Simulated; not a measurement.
# NbH2: response to strain, part 2 of 2

NbH2 is deformed so: equal xy, yz and zx engineering shear strains of +2 %. What stress and forces result, by LAPW, PAW and all-electron datasets made for the crystal?

DFT LDA; a database cell (COD). «Crystal datasets» are all-electron PAW datasets made for this crystal. Earlier steps stand in the parts before.

## (5) Datasets made for this crystal

The input, input.yaml:

```yaml
crystal:
  lattice:
    - [0.04563, 2.304315, 2.304315]
    - [2.304315, 0.04563, 2.304315]
    - [2.304315, 2.304315, 0.04563]
  atoms:
    - { symbol: Nb, position: [0.0, 0.0, 0.0] }
    - { symbol: H, position: [0.25, 0.25, 0.25] }
    - { symbol: H, position: [0.75, 0.75, 0.75] }
kpoints:
  mp_grid: { grid: [15, 15, 15] }
scf:
  occupations: { method: fermi_dirac, width: 0.03 }
hamiltonian:
  xc: lda
  pseudopotentials: { kind: all_electron, datasets: crystal }
output:
  forces: true
  stress: true
  eigenvalues: true
  efg: { contact_densities: true }
```

Run with:

```
$ dft run input.yaml --threads 1 --pin off --max-ram 4096MiB --backend cpu --events-out ev --progress --plain --runs-dir out
```

What it wrote:

```text
hamiltonian.pseudopotentials.datasets: crystal makes datasets for this crystal and solves the spheres of its atoms anew in each pass: cutoff 320.0 eV, the density's 1280.0 eV; for an error of 0.50 meV an atom under PBE, 1.5 meV for the cell; an energy difference from a run of another recipe may be off by several times the error for the cell, under r2SCAN by more, where some 0.1 meV an atom stays at smaller errors; H in spheres of 0.704 Å, 1 of its electrons in bands; Nb in spheres of 1.254 Å, 13 of its electrons in bands
band count auto-derived: 13 (N_el = 15.0; filled up to band 8; 12 by the electrons, moments and atoms)
Nb: output.efg is read without spin–orbit coupling, which moves field gradients at and beside such atoms by some per cent and up to a factor of two; PAW files take it under magnetization.noncollinear and magnetization.spin_orbit
Engine: dft
Pseudopotentials: kind: all_electron
Pseudopotential: Nb, paw, valence charge 13, recommended cutoff 320 eV (normal), Koelling and Harmon's equation, gaussian nucleus
Pseudopotential: H, paw, valence charge 1, recommended cutoff 320 eV (normal), Koelling and Harmon's equation, gaussian nucleus
Functional definition: SPW92
  exchange = slater_x
  correlation = pw_c
Crystal: 3 atoms, lattice volume = 23.744 Å³
Basis set: ecut = 320 eV, 325 PW (Γ)
Bands: 13, of which v1, the nominal top of the filled ones, is band 8 counted from 1 (7 counted from 0)
Symmetry: 12 space group operations
Space group: R-3m (ITA 166), of the structure as read, at distance tolerance 2.9e-5 Å
k-points: 344 of 3375
Non-local potential: Nb, projectors of the file, l = 0: 2, l = 1: 2, l = 2: 2
Non-local potential: H, projectors of the file, l = 0: 1, l = 1: 1
PAW form: soft (Blöchl's): semilocal exchange-correlation on the pseudo side does not see the compensation charge
PAW one-centre angular grid: Nb, 590 points (default); XC on its mesh's 1857 points in the sphere
PAW one-centre angular grid: H, 110 points (default); XC on its mesh's 2043 points in the sphere
Initial density: superposition of atomic densities (neutral atoms: chi_scale 0, normalization atom)
Initial wavefunctions: pseudopotential atomic-orbital guess
Functional: x = slater, c = lda
iter 1 solved again at ethr=2.36e-2 eV; its pass at ethr=1.00e-1 eV (dr2=3.55e0 eV) is discarded
SCF iter   1: F=—  HF=-103869.775745 eV  |F-HF|=—  |Δ(HF+E_count)|=         —  Δρ=1.15e-1  dr2=3.65e0  ethr=2.36e-2  ⟨swp⟩=2.0  Hψ=23914  notcnv=0
preconditioner: auto → none  [metal: Δε(μ)=0.029 eV  Ē_g=10.533 eV  σ=0.030 eV  W_gap=0.23  n_scr=8 (ndim 8)  ℏωp=20.2 eV  f_vac=0.000  D(μ)=0.80/eV (n_scr^D=8)  sad-step TF]
SCF iter   2: F=—  HF=-103868.795704 eV  |F-HF|=—  |Δ(HF+E_count)|=   9.80e-1  Δρ=6.04e-2  dr2=1.05e0  ethr=2.36e-2  ⟨swp⟩=2.0  Hψ=8945  notcnv=0  defer=1
iter 3 solved again at ethr=4.45e-4 eV; its pass at ethr=7.00e-3 eV (dr2=6.67e-2 eV) is discarded
SCF iter   3: F=—  HF=-103868.409170 eV  |F-HF|=—  |Δ(HF+E_count)|=   3.87e-1  Δρ=1.81e-2  dr2=6.77e-2  ethr=4.45e-4  ⟨swp⟩=2.0  Hψ=22386  notcnv=0  defer=12
SCF iter   4: F=—  HF=-103868.405979 eV  |F-HF|=—  |Δ(HF+E_count)|=   3.19e-3  Δρ=1.65e-3  dr2=7.00e-4  ethr=4.45e-4  ⟨swp⟩=3.0  Hψ=10763  notcnv=0  defer=2
SCF iter   5: F=—  HF=-103868.406550 eV  |F-HF|=—  |Δ(HF+E_count)|=   5.71e-4  Δρ=6.73e-4  dr2=8.05e-5  ethr=4.66e-6  ⟨swp⟩=3.0  Hψ=13466  notcnv=0  defer=2
SCF iter   6: F=—  HF=-103868.406545 eV  |F-HF|=—  |Δ(HF+E_count)|=   4.57e-6  Δρ=2.05e-4  dr2=9.12e-6  ethr=5.37e-7  ⟨swp⟩=2.0  Hψ=7128  notcnv=0  defer=1
SCF iter   7: F=-103868.406543 eV  HF=-103868.406543 eV  |F-HF|=4.40e-8  |Δ(HF+E_count)|=   2.09e-6  Δρ=1.85e-5  dr2=6.73e-8  ethr=6.08e-8  ⟨swp⟩=2.9  Hψ=7701  notcnv=0  defer=1
SCF 1 converged in 7 iterations: F = -103868.406539 eV  dr2 = 6.73e-8
  Residual-converged pass: ⟨swp⟩=4.0  Hψ=10589  notcnv=0  max |occ|·‖R‖ = 6.4e-6 eV (tolerance 6.5e-6 eV)  dr2=6.46e-8  dr2_onsite=5.01e-8  max |Δocc| = 2.4e-9
SCF converged after 7 iterations
Free energy (F): -103868.406539 eV
Harris-Foulkes:  -103868.406539 eV  (|F-HF|=4.40e-8)
Internal energy: -103868.403796 eV  (E = F + TS)
E sigma→0 (E₀):  -103868.405168 eV
Entropy (-TS):   -0.002743 eV (-0.914 meV/atom)
Past the cutoff: the bands carry plane waves up to 1.75 times it, of which those up to 1.5 times it add -0.000103 eV an atom, each by itself; the spheres take 0.000151 eV an atom off the energy for waves past 1.75 times it
By the cutoff:   a pressure is off by up to 0.008 GPa (1.2 times the spheres' own share and the shells' term, over an atom's volume, and 0.004 GPa: a bound that held against runs at twice the plane waves)
Past the cutoffs: a stress includes 0.0010 GPa for waves and charges beyond them, in addition to the slope of what the spheres take
In the spheres:  the bands' charges fall short by 2.5e-6 e at most (sound up to 1e-3)
Fermi energy:    16.526377 eV
--- Per-component energies (eV) ---
  The terms above E_closure are by the made datasets' own strengths, without shells solved beside the bands.
--- Forces (eV/Å), atoms counted from 1 ---
  atom   1  Nb     0.00000000    -0.00000000     0.00000000
  atom   2  H     -0.08211257    -0.08211257    -0.08211257
  atom   3  H      0.08211257     0.08211257     0.08211257
  max |Σ_I F_I| component: 1.39e-17 eV/Å
--- Stress (GPa, compression-positive) ---
       -7.939979      -2.566639      -2.566639
       -2.566639      -7.939979      -2.566639
       -2.566639      -2.566639      -7.939979
  P = ⅓ Tr σ = -7.9400 GPa (-79.400 kbar)
--- PAW observables at the nuclei: V_zz in 10²¹ V/m², potentials from the cell's mean, atoms counted from 1 ---
  atom   1  Nb V_zz =    +2.963248   η = 0.0000   by run symmetry: allowed
            electrostatic potential = -6136.866356 V   contact ρ = 538606.421560 e/Å³
  atom   2  H  V_zz =    -0.086865   η = 0.0000   by run symmetry: allowed
            electrostatic potential = -48.991971 V   contact ρ = 2.801907 e/Å³
  atom   3  H  V_zz =    -0.086865   η = 0.0000   by run symmetry: allowed
            electrostatic potential = -48.991971 V   contact ρ = 2.801907 e/Å³
--- Band table (eV; the first three rows and the last of 344) ---
  k-point 0: bands = ["-38.7163", "-14.5764", "-14.5256", "-14.5256", "5.8939", "14.9347", "15.2575", "15.2575", "15.5166", "17.7851", "17.7851"]
  k-point 1: bands = ["-38.7124", "-14.5843", "-14.5538", "-14.5301", "6.0189", "14.0334", "15.0320", "15.3277", "16.8503", "17.7307", "17.7308"]
  k-point 2: bands = ["-38.7014", "-14.6557", "-14.5832", "-14.5426", "6.3751", "12.9109", "15.1913", "15.5092", "17.5673", "17.6175", "18.4389"]
  k-point 343: bands = ["-38.6383", "-15.2095", "-14.6250", "-14.6045", "8.3138", "11.3920", "15.2035", "15.4761", "19.0032", "19.1940", "22.1902"]
```

Wall time 15 s (1 thread of Intel Xeon 6975P-C (Granite Rapids), shared host); peak memory 0.71 GiB.

Result: pressure -7.94 GPa; no gap; largest force 0.142 eV/Å; Vzz Nb1 2.96 (η = 0.00), H2 -0.09 (η = 0.00) (10²¹ V/m²).

## (6) Side by side

Stress (GPa, compression positive):

```tsv
method	xx	yy	zz	yz	xz	xy
LAPW	-7.94	-7.94	-7.94	-2.57	-2.57	-2.57
PAW	-7.90	-7.90	-7.90	-2.57	-2.57	-2.57
crystal datasets	-7.94	-7.94	-7.94	-2.57	-2.57	-2.57
```

Forces (eV/Å):

```tsv
atom	LAPW x	LAPW y	LAPW z	PAW x	PAW y	PAW z	crystal datasets x	crystal datasets y	crystal datasets z
Nb1	0.000	0.000	0.000	0.000	0.000	0.000	0.000	0.000	0.000
H2	-0.082	-0.082	-0.082	-0.082	-0.082	-0.082	-0.082	-0.082	-0.082
H3	0.082	0.082	0.082	0.082	0.082	0.082	0.082	0.082	0.082
```

| method | pressure (GPa) | largest force (eV/Å) | Vzz Nb1 (10²¹ V/m²) | Vzz H2 (10²¹ V/m²) | SCF cycles, by the record's count |
| --- | --- | --- | --- | --- | --- |
| LAPW | -7.94 | 0.142 | – | – | 9 |
| PAW | -7.90 | 0.142 | 2.87 | -0.09 | 6 |
| crystal datasets | -7.94 | 0.142 | 2.96 | -0.09 | 7 |

## (7) Summary of results

This closing draws on all 2 parts.

```
                                 quantity                                              value
                                 pressure  LAPW -7.94, PAW -7.90, crystal datasets -7.94 GPa
largest shear or deviatoric stress (LAPW)                                           2.57 GPa
```

**Reading.** The largest part of the stress beyond the pressure is 2.57 GPa in size; the atoms are carried along and not relaxed. No run of the undeformed cell stands beside it, so pressure and stress hold what the given cell had before the change, as far as its symmetry allows. PAW: stress within 0.04 GPa of LAPW, forces within 1 meV/Å. Crystal datasets: stress within 0.01 GPa of LAPW, forces within 1 meV/Å.
